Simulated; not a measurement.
**C9H10: one molecule under many settings**

Aim: run C9H10 under a spread of inputs, and see what each costs and gives.

Computed with an electronic-structure code, Gaussian basis. Level: the settings change from run to run.

### 1 The relaxed structure

The geometry comes from an earlier relaxation with PBE0-D4 in a triple-zeta def2 set; it is a stationary point, not always the lowest conformer.

SMILES `c1ccc(C2CC2)cc1`, 19 atoms, charge 0, spin multiplicity 1.

Atoms are counted from 1 here; the program's logs count them from 0.

Bond lengths: C1–C2 1.386 Å, C1–C9 1.388 Å, C1–H10 1.084 Å, C2–C3 1.386 Å, C2–H11 1.084 Å, C3–C4 1.392 Å, C3–H12 1.085 Å, C4–C5 1.480 Å, C4–C8 1.394 Å, C5–C6 1.505 Å, C5–C7 1.505 Å, C5–H13 1.084 Å, C6–C7 1.490 Å, C6–H14 1.083 Å, C6–H15 1.083 Å, C7–H16 1.083 Å, C7–H17 1.083 Å, C8–C9 1.385 Å and more. Angles: C2–C1–C9 119.3°, C2–C1–H10 120.4°, C9–C1–H10 120.3°, C1–C2–C3 120.2°, C1–C2–H11 120.1°, C3–C2–H11 119.7°, C2–C3–C4 121.1°, C2–C3–H12 119.7°, C4–C3–H12 119.1°, C3–C4–C5 119.6°, C3–C4–C8 118.1°, C5–C4–C8 122.3°, C4–C5–C6 121.1°, C4–C5–C7 121.1°, C4–C5–H13 113.7°, C6–C5–C7 59.4°, C6–C5–H13 115.6°, C7–C5–H13 115.6° and more.

### 2 wB97X/def2-SVP

Options: atoms shaken by 0.03 Å, relativity set to none.

Contents of in.yaml:

```yaml
crystal:
  periodic: [false, false, false]
  atoms:
    - {symbol: C, position_ang: [2.481041, -0.428573, 1.155041]}
    - {symbol: C, position_ang: [2.154226, -1.340672, 0.163606]}
    - {symbol: C, position_ang: [0.940382, -1.334585, -0.507620]}
    - {symbol: C, position_ang: [-0.019831, -0.264101, -0.126457]}
    - {symbol: C, position_ang: [-1.233730, -0.144518, -0.959087]}
    - {symbol: C, position_ang: [-1.797130, 1.221249, -1.210295]}
    - {symbol: C, position_ang: [-2.436026, 0.285549, -0.160083]}
    - {symbol: C, position_ang: [0.437810, 0.683570, 0.875032]}
    - {symbol: C, position_ang: [1.651840, 0.525443, 1.466458]}
    - {symbol: H, position_ang: [3.505987, -0.564395, 1.649098]}
    - {symbol: H, position_ang: [2.854597, -2.247883, -0.098040]}
    - {symbol: H, position_ang: [0.699406, -1.976881, -1.193095]}
    - {symbol: H, position_ang: [-1.410737, -0.947573, -1.656502]}
    - {symbol: H, position_ang: [-1.342043, 2.017040, -0.886324]}
    - {symbol: H, position_ang: [-2.277044, 1.270520, -2.244657]}
    - {symbol: H, position_ang: [-3.414379, -0.232477, -0.387956]}
    - {symbol: H, position_ang: [-2.425256, 0.571242, 0.876371]}
    - {symbol: H, position_ang: [-0.264299, 1.428649, 1.097419]}
    - {symbol: H, position_ang: [1.854685, 1.302537, 2.213993]}
basis:
  gaussian: {orbitals: def2-SVP}
hamiltonian: {xc: {name: wB97X}, pseudopotentials: {relativity: none}}
```

Launch:

```sh
$ dft run in.yaml --threads 2 --pin off --events-out ev --progress --plain --max-ram 32768MiB --backend cpu
```

Output:

```text
Functional definition: wB97X
  name "wB97X"
  cite "Chai & Head-Gordon, J. Chem. Phys. 128, 084106 (2008) doi:10.1063/1.2834918"
  cite "Becke, J. Chem. Phys. 107, 8554 (1997) doi:10.1063/1.475007"
  parameter omega = 0.3/bohr
  parameter cx = 0.157706
  parameter cx1 = 0.726479
  parameter cx2 = 1.04760
  parameter cx3 = -5.70635
  parameter cx4 = 13.2794
  parameter css1 = -4.33879
  parameter css2 = 18.2308
  parameter css3 = -31.7430
  parameter css4 = 17.2901
  parameter cos1 = 2.37031
  parameter cos2 = -11.3995
  parameter cos3 = 6.58405
  parameter cos4 = -3.78132
  # The coefficients of nought are those of the uniform gas.
  exchange = spin_sum(e_x_unif_sr(omega)*poly(b97_u_x, 1 - cx, cx1, cx2, cx3, cx4)) + cx*exact_x_sr(omega)
      + exact_x_lr(omega)
  correlation = spin_sum(e_c_pw_same_spin*poly(b97_u_same, 1, css1, css2, css3, css4))
      + integral(e_c_pw_opposite_spin*poly(b97_u_opposite, 1, cos1, cos2, cos3, cos4))
2002 factors; their error is unknown
470 factors; integrals over basis functions are off by at most 6.7e-6 eV
mean field evaluation 1: about -9479.9535 eV, gradient 4.1e1 eV
mean field evaluation 2: about -9482.8732 eV, gradient 2.6e1 eV
mean field evaluation 4: about -9484.4461 eV, gradient 1.9e0 eV
mean field evaluation 8: about -9484.4601 eV, gradient 8.0e-2 eV
mean field evaluation 16: about -9484.3789 eV, gradient 6.8e-4 eV
mean field -9484.37885250 eV, -348.5444940865 hartree, gradient 3.7e-5 eV, S^2 0.000000; 0 other end points of the search recorded, 0 dependent functions left out
reference -9484.37881694 eV, -348.5444927796 hartree; 32, 32 occupied and 144, 144 virtual orbitals, 2002 factors
Total energy: -9484.37881694 eV, -348.5444927796 hartree
```

It took 13 s on 2 threads of AMD EPYC 7R13, shared host; peak memory 0.97 GiB.

### 3 B97M-V/cc-pVTZ-DK

Contents of in.yaml:

```yaml
crystal:
  periodic: [false, false, false]
  atoms:
    - {symbol: C, position_ang: [2.522767, -0.468837, 1.139463]}
    - {symbol: C, position_ang: [2.171688, -1.374900, 0.151376]}
    - {symbol: C, position_ang: [0.951178, -1.261930, -0.496447]}
    - {symbol: C, position_ang: [0.056145, -0.245209, -0.173914]}
    - {symbol: C, position_ang: [-1.237128, -0.155979, -0.886944]}
    - {symbol: C, position_ang: [-1.856377, 1.177068, -1.209418]}
    - {symbol: C, position_ang: [-2.484543, 0.301362, -0.180465]}
    - {symbol: C, position_ang: [0.421984, 0.659478, 0.822015]}
    - {symbol: C, position_ang: [1.640212, 0.549452, 1.471021]}
    - {symbol: H, position_ang: [3.475925, -0.553947, 1.648124]}
    - {symbol: H, position_ang: [2.850940, -2.175809, -0.118529]}
    - {symbol: H, position_ang: [0.683914, -1.975643, -1.269078]}
    - {symbol: H, position_ang: [-1.378438, -0.930622, -1.632489]}
    - {symbol: H, position_ang: [-1.322606, 2.058578, -0.875379]}
    - {symbol: H, position_ang: [-2.349693, 1.285621, -2.167194]}
    - {symbol: H, position_ang: [-3.413919, -0.198071, -0.423982]}
    - {symbol: H, position_ang: [-2.383104, 0.580671, 0.861286]}
    - {symbol: H, position_ang: [-0.251908, 1.463888, 1.098181]}
    - {symbol: H, position_ang: [1.902954, 1.264826, 2.242372]}
basis:
  gaussian: {orbitals: cc-pVTZ-DK}
hamiltonian: {xc: {name: B97M-V}}
output: {forces: true}
```

Launch:

```sh
$ dft run in.yaml --threads 2 --pin off --events-out ev --progress --plain --max-ram 32768MiB --backend cuda --devices 0, --max-vram 18GiB
```

Output, shortened:

```text
Functional definition: B97M-V
  name "B97M-V"
  cite "Mardirossian & Head-Gordon, J. Chem. Phys. 142, 074111 (2015) doi:10.1063/1.4907719"
  cite "Becke, J. Chem. Phys. 107, 8554 (1997) doi:10.1063/1.475007"
  cite "Vydrov & Van Voorhis, J. Chem. Phys. 133, 244103 (2010) doi:10.1063/1.3521275"
  # Of w^i u^j: cxij and so on, Table III.
[...]
  gx(w, u) = cx00 + cx01*u + cx02*u^2 + (cx10 + cx11*u)*w
  gss(w, u) = css00 + css02*u^2 + css10*w + (css32*w^3 + css42*w^4)*u^2
  gos(w, u) = cos00 + cos01*u + cos03*u^3 + cos10*w + cos32*w^3*u^2
[...]
      + integral(e_c_pw_mod_opposite_spin*gos(b97_w_opposite, b97_u_opposite)) + vv10(b, c)
2085 factors; their error is unknown
[...]
mean field -9502.86763353 eV, -349.2239442571 hartree, gradient 6.4e-5 eV, S^2 0.000000; 0 other end points of the search recorded, 0 dependent functions left out
[...]
Atom 9 at     3.475925    -0.553947     1.648124 Å, force    -0.203686     0.018581    -0.108474 eV/Å
Atom 10 at     2.850940    -2.175809    -0.118529 Å, force    -0.143618     0.169690     0.057541 eV/Å
Atom 11 at     0.683914    -1.975643    -1.269078 Å, force     0.042346     0.144105     0.148865 eV/Å
Atom 12 at    -1.378438    -0.930622    -1.632489 Å, force     0.032142     0.147904     0.145332 eV/Å
Atom 13 at    -1.322606     2.058578    -0.875379 Å, force    -0.107165    -0.182517    -0.066046 eV/Å
Atom 14 at    -2.349693     1.285621    -2.167194 Å, force     0.104667    -0.016104     0.204861 eV/Å
Atom 15 at    -3.413919    -0.198071    -0.423982 Å, force     0.194725     0.109374     0.057293 eV/Å
Atom 16 at    -2.383104     0.580671     0.861286 Å, force    -0.017005    -0.057245    -0.213722 eV/Å
Atom 17 at    -0.251908     1.463888     1.098181 Å, force     0.123746    -0.156296    -0.058397 eV/Å
Atom 18 at     1.902954     1.264826     2.242372 Å, force    -0.056303    -0.150942    -0.163239 eV/Å
Dipole moment:    -0.102865     0.011975    -0.052656 e Å
```

It took 10 s on 1 × H100 (card shared with other runs) with 2 threads of AMD EPYC 7R13, shared host; peak host memory 1 GiB.

Largest force 0.232 eV/Å, dipole 0.56 D.

### 4 wB97M-V/def2-SVP

Set apart from the defaults: atoms shaken by 0.03 Å, density fitting with cc-pVTZ-jkfit.

Contents of in.yaml:

```yaml
crystal:
  periodic: [false, false, false]
  atoms:
    - {symbol: C, position_ang: [2.512209, -0.473312, 1.127028]}
    - {symbol: C, position_ang: [2.203098, -1.365881, 0.146416]}
    - {symbol: C, position_ang: [0.972606, -1.213509, -0.481364]}
    - {symbol: C, position_ang: [0.083285, -0.233137, -0.138954]}
    - {symbol: C, position_ang: [-1.239814, -0.168318, -0.844855]}
    - {symbol: C, position_ang: [-1.885683, 1.197299, -1.212110]}
    - {symbol: C, position_ang: [-2.495485, 0.302636, -0.217214]}
    - {symbol: C, position_ang: [0.463839, 0.672359, 0.795751]}
    - {symbol: C, position_ang: [1.645659, 0.530642, 1.478700]}
    - {symbol: H, position_ang: [3.464290, -0.493936, 1.612049]}
    - {symbol: H, position_ang: [2.834000, -2.179720, -0.099103]}
    - {symbol: H, position_ang: [0.705061, -1.963226, -1.262766]}
    - {symbol: H, position_ang: [-1.385466, -0.976230, -1.600225]}
    - {symbol: H, position_ang: [-1.348132, 2.083166, -0.822743]}
    - {symbol: H, position_ang: [-2.292558, 1.282291, -2.169695]}
    - {symbol: H, position_ang: [-3.404627, -0.189277, -0.443227]}
    - {symbol: H, position_ang: [-2.468552, 0.548176, 0.846302]}
    - {symbol: H, position_ang: [-0.235531, 1.413765, 1.089590]}
    - {symbol: H, position_ang: [1.940198, 1.254420, 2.186242]}
basis:
  gaussian: {orbitals: def2-SVP, fitting: {mean_field: cc-pVTZ-jkfit}}
hamiltonian: {xc: {name: wB97M-V}}
```

Launch:

```sh
$ dft run in.yaml --threads 2 --pin off --events-out ev --progress --plain --max-ram 32768MiB --backend cpu
```

Output, shortened:

```text
Functional definition: wB97M-V
  name "wB97M-V"
  cite "Mardirossian & Head-Gordon, J. Chem. Phys. 144, 214110 (2016) doi:10.1063/1.4952647"
  cite "Becke, J. Chem. Phys. 107, 8554 (1997) doi:10.1063/1.475007"
  cite "Vydrov & Van Voorhis, J. Chem. Phys. 133, 244103 (2010) doi:10.1063/1.3521275"
  # Of w^i u^j: cxij and so on, Table III.
[...]
  gx(w, u) = 1 - cx + cx01*u + cx10*w
  gss(w, u) = css00 + css04*u^4 + css10*w + css20*w^2 + css43*w^4*u^3
  gos(w, u) = cos00 + cos10*w + (cos20 + cos21*u)*w^2 + (cos60 + cos61*u)*w^6
[...]
      + integral(e_c_pw_mod_opposite_spin*gos(b97_w_opposite, b97_u_opposite)) + vv10(b, c)
1011 factors; integrals over basis functions are off by at most 1.3e-1 eV
1011 factors; integrals over basis functions are off by at most 3.1e-7 eV
[...]
mean field -9483.70117104 eV, -348.5195897523 hartree, gradient 6.9e-5 eV, S^2 0.000000; 0 other end points of the search recorded, 0 dependent functions left out
reference -9483.70122175 eV, -348.5195916159 hartree; 32, 32 occupied and 144, 144 virtual orbitals, 1011 factors
Total energy: -9483.70122175 eV, -348.5195916159 hartree
```

Run time: 13 s. Hardware: 2 threads of AMD EPYC 7R13, shared host; peak memory 0.97 GiB.

### 5 BHLYP/STO-3G

Options: high accuracy.

Contents of in.yaml:

```yaml
crystal:
  periodic: [false, false, false]
  atoms:
    - {symbol: C, position_ang: [2.522767, -0.468837, 1.139463]}
    - {symbol: C, position_ang: [2.171688, -1.374900, 0.151376]}
    - {symbol: C, position_ang: [0.951178, -1.261930, -0.496447]}
    - {symbol: C, position_ang: [0.056145, -0.245209, -0.173914]}
    - {symbol: C, position_ang: [-1.237128, -0.155979, -0.886944]}
    - {symbol: C, position_ang: [-1.856377, 1.177068, -1.209418]}
    - {symbol: C, position_ang: [-2.484543, 0.301362, -0.180465]}
    - {symbol: C, position_ang: [0.421984, 0.659478, 0.822015]}
    - {symbol: C, position_ang: [1.640212, 0.549452, 1.471021]}
    - {symbol: H, position_ang: [3.475925, -0.553947, 1.648124]}
    - {symbol: H, position_ang: [2.850940, -2.175809, -0.118529]}
    - {symbol: H, position_ang: [0.683914, -1.975643, -1.269078]}
    - {symbol: H, position_ang: [-1.378438, -0.930622, -1.632489]}
    - {symbol: H, position_ang: [-1.322606, 2.058578, -0.875379]}
    - {symbol: H, position_ang: [-2.349693, 1.285621, -2.167194]}
    - {symbol: H, position_ang: [-3.413919, -0.198071, -0.423982]}
    - {symbol: H, position_ang: [-2.383104, 0.580671, 0.861286]}
    - {symbol: H, position_ang: [-0.251908, 1.463888, 1.098181]}
    - {symbol: H, position_ang: [1.902954, 1.264826, 2.242372]}
basis:
  gaussian: {orbitals: STO-3G}
hamiltonian: {xc: {name: BHLYP}}
accuracy: high
```

Launched as before.

Output:

```text
Functional definition: BHLYP
  name "BHLYP"
  cite "Becke, J. Chem. Phys. 98, 1372 (1993) doi:10.1063/1.464304"
  cite "Becke, Phys. Rev. A 38, 3098 (1988) doi:10.1103/PhysRevA.38.3098"
  cite "Lee, Yang & Parr, Phys. Rev. B 37, 785 (1988) doi:10.1103/PhysRevB.37.785"
  parameter a = 0.5
  exchange = (1 - a)*b88_x + a*exact_x
  correlation = lyp_c
1298 factors; integrals over basis functions are off by at most 4.1e-9 eV
mean field evaluation 1: about -9373.7363 eV, gradient 1.1e1 eV
mean field evaluation 2: about -9374.2611 eV, gradient 3.5e0 eV
mean field evaluation 4: about -9374.3000 eV, gradient 3.5e-1 eV
mean field evaluation 8: about -9374.3529 eV, gradient 2.1e-2 eV
mean field evaluation 16: about -9374.3529 eV, gradient 2.8e-6 eV
mean field -9374.35287383 eV, -344.5011139488 hartree, gradient 5.0e-8 eV, S^2 0.000000; 0 other end points of the search recorded, 0 dependent functions left out
reference -9374.35290550 eV, -344.5011151127 hartree; 32, 32 occupied and 23, 23 virtual orbitals, 1298 factors
Total energy: -9374.35290550 eV, -344.5011151127 hartree
```

Run time: 3.5 s. Hardware: 2 threads of AMD EPYC 7R13, shared host; peak memory 0.97 GiB.

### 6 CAM-B3LYP/def2-SVP

Options: coordinates scaled by 0.92, D3(BJ) dispersion.

Contents of in.yaml:

```yaml
crystal:
  periodic: [false, false, false]
  atoms:
    - {symbol: C, position_ang: [2.320946, -0.431330, 1.048306]}
    - {symbol: C, position_ang: [1.997953, -1.264908, 0.139266]}
    - {symbol: C, position_ang: [0.875083, -1.160976, -0.456731]}
    - {symbol: C, position_ang: [0.051653, -0.225592, -0.160001]}
    - {symbol: C, position_ang: [-1.138158, -0.143500, -0.815988]}
    - {symbol: C, position_ang: [-1.707867, 1.082902, -1.112665]}
    - {symbol: C, position_ang: [-2.285780, 0.277253, -0.166028]}
    - {symbol: C, position_ang: [0.388225, 0.606720, 0.756254]}
    - {symbol: C, position_ang: [1.508995, 0.505496, 1.353340]}
    - {symbol: H, position_ang: [3.197851, -0.509631, 1.516274]}
    - {symbol: H, position_ang: [2.622865, -2.001744, -0.109047]}
    - {symbol: H, position_ang: [0.629201, -1.817591, -1.167552]}
    - {symbol: H, position_ang: [-1.268163, -0.856172, -1.501890]}
    - {symbol: H, position_ang: [-1.216798, 1.893891, -0.805349]}
    - {symbol: H, position_ang: [-2.161718, 1.182772, -1.993819]}
    - {symbol: H, position_ang: [-3.140806, -0.182225, -0.390063]}
    - {symbol: H, position_ang: [-2.192455, 0.534218, 0.792383]}
    - {symbol: H, position_ang: [-0.231755, 1.346777, 1.010326]}
    - {symbol: H, position_ang: [1.750718, 1.163640, 2.062983]}
basis:
  gaussian: {orbitals: def2-SVP}
hamiltonian: {xc: {name: CAM-B3LYP}, dispersion: d3bj}
```

Same command.

Output, shortened:

```text
Functional definition: CAM-B3LYP
  name "CAM-B3LYP"
  cite "Yanai, Tew & Handy, Chem. Phys. Lett. 393, 51 (2004) doi:10.1016/j.cplett.2004.06.011"
  cite "Iikura, Tsuneda, Yanai & Hirao, J. Chem. Phys. 115, 3540 (2001) doi:10.1063/1.1383587"
  cite "Becke, Phys. Rev. A 38, 3098 (1988) doi:10.1103/PhysRevA.38.3098"
  cite "Lee, Yang & Parr, Phys. Rev. B 37, 785 (1988) doi:10.1103/PhysRevB.37.785"
  cite "Vosko, Wilk & Nusair, Can. J. Phys. 58, 1200 (1980) doi:10.1139/p80-159"
[...]
  # Exact exchange under (alpha + beta erf(omega r))/r, Becke's under what is left of 1/r.
[...]
2002 factors; their error is unknown
469 factors; integrals over basis functions are off by at most 5.8e-6 eV
[...]
mean field -9477.06705660 eV, -348.2757905433 hartree, gradient 8.1e-5 eV, S^2 0.000000; 0 other end points of the search recorded, 0 dependent functions left out
reference -9477.06718545 eV, -348.2757952784 hartree; 32, 32 occupied and 144, 144 virtual orbitals, 2002 factors
Total energy: -9477.48017440 eV, -348.2909723422 hartree
```

It took 5 s on 2 threads of AMD EPYC 7R13, shared host; peak memory 0.97 GiB.

### 7 LC-wPBE/def2-SVP

Set apart from the defaults: atoms shaken by 0.03 Å.

Contents of in.yaml:

```yaml
crystal:
  periodic: [false, false, false]
  atoms:
    - {symbol: C, position_ang: [2.522677, -0.480622, 1.131456]}
    - {symbol: C, position_ang: [2.162064, -1.384248, 0.144599]}
    - {symbol: C, position_ang: [0.910129, -1.291499, -0.508504]}
    - {symbol: C, position_ang: [0.078022, -0.256290, -0.218839]}
    - {symbol: C, position_ang: [-1.209150, -0.175968, -0.875672]}
    - {symbol: C, position_ang: [-1.815679, 1.223487, -1.235320]}
    - {symbol: C, position_ang: [-2.509741, 0.306031, -0.214419]}
    - {symbol: C, position_ang: [0.386635, 0.682435, 0.813073]}
    - {symbol: C, position_ang: [1.646869, 0.530686, 1.501506]}
    - {symbol: H, position_ang: [3.485415, -0.536156, 1.615012]}
    - {symbol: H, position_ang: [2.830765, -2.137604, -0.138958]}
    - {symbol: H, position_ang: [0.677917, -1.944254, -1.267090]}
    - {symbol: H, position_ang: [-1.396032, -0.904311, -1.627751]}
    - {symbol: H, position_ang: [-1.345045, 2.050186, -0.901001]}
    - {symbol: H, position_ang: [-2.367771, 1.309759, -2.196882]}
    - {symbol: H, position_ang: [-3.375593, -0.150147, -0.404198]}
    - {symbol: H, position_ang: [-2.392636, 0.622683, 0.879060]}
    - {symbol: H, position_ang: [-0.241188, 1.437290, 1.101333]}
    - {symbol: H, position_ang: [1.905649, 1.269894, 2.243619]}
basis:
  gaussian: {orbitals: def2-SVP}
hamiltonian: {xc: {name: LC-wPBE}}
output: {forces: true}
```

The command is unchanged.

Output, shortened:

```text
Functional definition: LC-wPBE
  name "LC-wPBE"
  cite "Vydrov & Scuseria, J. Chem. Phys. 125, 234109 (2006) doi:10.1063/1.2409292"
  cite "Heyd & Scuseria, J. Chem. Phys. 120, 7274 (2004) doi:10.1063/1.1668634"
  cite "Ernzerhof & Perdew, J. Chem. Phys. 109, 3313 (1998) doi:10.1063/1.476928"
  cite "Perdew, Burke & Ernzerhof, Phys. Rev. Lett. 77, 3865 (1996) doi:10.1103/PhysRevLett.77.3865"
  parent pbe
[...]
2002 factors; their error is unknown
624 factors; integrals over basis functions are off by at most 1.9e-5 eV
[...]
mean field -9481.13780228 eV, -348.4253876878 hartree, gradient 3.8e-5 eV, S^2 0.000000; 0 other end points of the search recorded, 0 dependent functions left out
[...]
reference -9481.13780229 eV, -348.4253876881 hartree; 32, 32 occupied and 144, 144 virtual orbitals, 2002 factors
Total energy: -9481.13780229 eV, -348.4253876881 hartree
[...]
Atom 9 at     3.485415    -0.536156     1.615012 Å, force     0.472203    -0.174812     0.194951 eV/Å
Atom 10 at     2.830765    -2.137604    -0.138958 Å, force     1.194069    -1.412439    -0.467820 eV/Å
Atom 11 at     0.677917    -1.944254    -1.267090 Å, force    -0.692609    -1.894595    -1.946899 eV/Å
Atom 12 at    -1.396032    -0.904311    -1.627751 Å, force    -0.002693    -0.849638    -0.832548 eV/Å
Atom 13 at    -1.345045     2.050186    -0.901001 Å, force     1.827457     3.102328     1.267059 eV/Å
Atom 14 at    -2.367771     1.309759    -2.196882 Å, force     0.618560     0.035818     0.435411 eV/Å
Atom 15 at    -3.375593    -0.150147    -0.404198 Å, force    -3.845420    -2.051743    -1.172990 eV/Å
Atom 16 at    -2.392636     0.622683     0.879060 Å, force    -0.241447    -0.463480    -1.449721 eV/Å
Atom 17 at    -0.241188     1.437290     1.101333 Å, force    -1.927555     2.176008     0.649503 eV/Å
Atom 18 at     1.905649     1.269894     2.243619 Å, force     0.205020     0.203016     0.479545 eV/Å
Dipole moment:    -0.079603     0.013694    -0.044178 e Å
```

Run time: 5.5 s. Hardware: 2 threads of AMD EPYC 7R13, shared host; peak memory 0.97 GiB.

Largest force 7.067 eV/Å, dipole 0.44 D.

### 8 B3LYP/aug-cc-pVDZ

Options: charge +1, multiplicity 2, atoms shaken by 0.15 Å, a point charge of 2.00 e beside it, relativity set to scalar, high accuracy.

Contents of in.yaml:

```yaml
crystal:
  periodic: [false, false, false]
  atoms:
    - {symbol: C, position_ang: [2.565674, -0.563181, 0.974751]}
    - {symbol: C, position_ang: [1.955459, -1.414727, 0.236797]}
    - {symbol: C, position_ang: [1.204673, -1.098873, -0.528205]}
    - {symbol: C, position_ang: [0.381945, -0.469872, -0.115152]}
    - {symbol: C, position_ang: [-1.287873, -0.281487, -1.045852]}
    - {symbol: C, position_ang: [-1.916438, 1.318953, -1.290051]}
    - {symbol: C, position_ang: [-2.628204, 0.402393, -0.365392]}
    - {symbol: C, position_ang: [0.501805, 0.867797, 1.172332]}
    - {symbol: C, position_ang: [2.020482, 0.505594, 1.458547]}
    - {symbol: H, position_ang: [3.451626, -0.644506, 1.852081]}
    - {symbol: H, position_ang: [2.665150, -2.028290, -0.254813]}
    - {symbol: H, position_ang: [0.575253, -1.926700, -1.228720]}
    - {symbol: H, position_ang: [-1.460466, -0.935027, -1.592411]}
    - {symbol: H, position_ang: [-1.411811, 1.956492, -1.007154]}
    - {symbol: H, position_ang: [-2.244507, 0.773699, -2.111298]}
    - {symbol: H, position_ang: [-3.173182, -0.232342, -0.629290]}
    - {symbol: H, position_ang: [-2.180453, 0.986515, 0.611004]}
    - {symbol: H, position_ang: [-0.386241, 1.271163, 1.316011]}
    - {symbol: H, position_ang: [1.701234, 1.275850, 2.509161]}
basis:
  gaussian: {orbitals: aug-cc-pVDZ, point_charges: [{charge: 2.00, position_ang: [6.816, -0.272, -0.400]}]}
total_charge: 1
magnetization: {spin_polarized: true, initial_magnetization: 1}
hamiltonian: {xc: {name: B3LYP}, pseudopotentials: {relativity: scalar}}
accuracy: high
```

Launch:

```sh
$ dft run in.yaml --threads 2 --pin off --events-out ev --progress --plain --max-ram 32768MiB --backend cuda --devices 0, --max-vram 18GiB
```

Output, shortened:

```text
Functional definition: B3LYP
  name "B3LYP"
  cite "Stephens, Devlin, Chabalowski & Frisch, J. Phys. Chem. 98, 11623 (1994) doi:10.1021/j100096a001"
  cite "Becke, Phys. Rev. A 38, 3098 (1988) doi:10.1103/PhysRevA.38.3098"
  cite "Lee, Yang & Parr, Phys. Rev. B 37, 785 (1988) doi:10.1103/PhysRevB.37.785"
  cite "Vosko, Wilk & Nusair, Can. J. Phys. 58, 1200 (1980) doi:10.1139/p80-159"
[...]
5633 factors; integrals over basis functions are off by at most 3.1e-9 eV
[...]
mean field -9463.47845397 eV, -347.7764186074 hartree, gradient 4.0e-8 eV, S^2 1.018388; 18 other end points of the search recorded, 0 dependent functions left out
reference -9463.47850776 eV, -347.7764205841 hartree; 32, 31 occupied and 265, 266 virtual orbitals, 5633 factors
Total energy: -9463.47850776 eV, -347.7764205841 hartree
Relativity: scalar
```

It took 37 s on 1 × H100 (card shared with other runs) with 2 threads of AMD EPYC 7R13, shared host; peak host memory 1.6 GiB.

⟨S²⟩ 1.018. The spin excess of 0.27 shows a contaminated determinant.

(Part 1 of 2 ends here.)
